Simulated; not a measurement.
Relaxation of a periodic cell of 17 atoms, Mg₈O₈F (host MgO, host structure Fm-3m, interstitial F), cell charge -1, to a largest force component of 0.03 eV/Å in at most 60 steps.

Computed with an electronic-structure code, DFT PBE, scalar-relativistic, plane waves, PAW. Settings: PAW set soft_1, cutoff 420 eV, k mesh 3x3x3, gaussian smearing 0.05 eV, no spin polarisation.

```xyz
17
Lattice="0.0000 4.1749 4.1749 4.1749 0.0000 4.1749 4.1749 4.1749 0.0000" Properties=species:S:1:pos:R:3
Mg 0.000 0.000 0.000
O 2.087 2.087 2.087
Mg 2.087 2.087 0.000
O 4.175 4.175 2.087
Mg 2.087 0.000 2.087
O 4.175 2.087 4.175
Mg 4.175 2.087 2.087
O 6.262 4.175 4.175
Mg 0.000 2.087 2.087
O 2.087 4.175 4.175
Mg 2.087 4.175 2.087
O 4.175 6.262 4.175
Mg 2.087 2.087 4.175
O 4.175 4.175 6.262
Mg 4.175 4.175 4.175
O 6.262 6.262 6.262
F 1.017 3.144 1.049
```

Task: Where does it end, and by what steps?

Result: The forces met the threshold. Limits of this set-up: a small cell, in which the defect meets its images, charged cell in a uniform background, uncorrected. After 5 steps the energy has fallen by 4.216 eV; O14 moved furthest, 0.23 Å.

```csv
step,energy less start (eV),largest force component (eV/Å),accepted
0,0.0000,5.733,yes
1,-3.7433,1.378,yes
2,-4.1495,0.535,yes
3,-4.2053,0.217,yes
4,-4.2154,0.051,yes
5,-4.2157,0.003,yes
```

```xyz
17
Lattice="0.0000 4.1749 4.1749 4.1749 0.0000 4.1749 4.1749 4.1749 0.0000" Properties=species:S:1:pos:R:3
Mg -0.021 0.020 -0.019
O 2.220 1.955 2.221
Mg 2.099 2.075 -0.013
O 4.169 4.180 2.092
Mg 2.105 0.020 2.107
O 4.040 1.954 4.041
Mg 4.154 2.069 2.107
O 6.395 4.309 4.042
Mg -0.015 2.075 2.101
O 2.090 4.180 4.171
Mg 2.099 4.189 2.101
O 4.169 6.259 4.171
Mg 2.106 2.069 4.156
O 4.040 4.309 6.397
Mg 4.160 4.189 4.162
O 6.265 6.259 6.267
F 1.042 3.132 1.044
```

The run took 27 s on 2 threads of AMD EPYC 7B13 (Zen 3), on a shared host, peak memory 0.57 GiB.
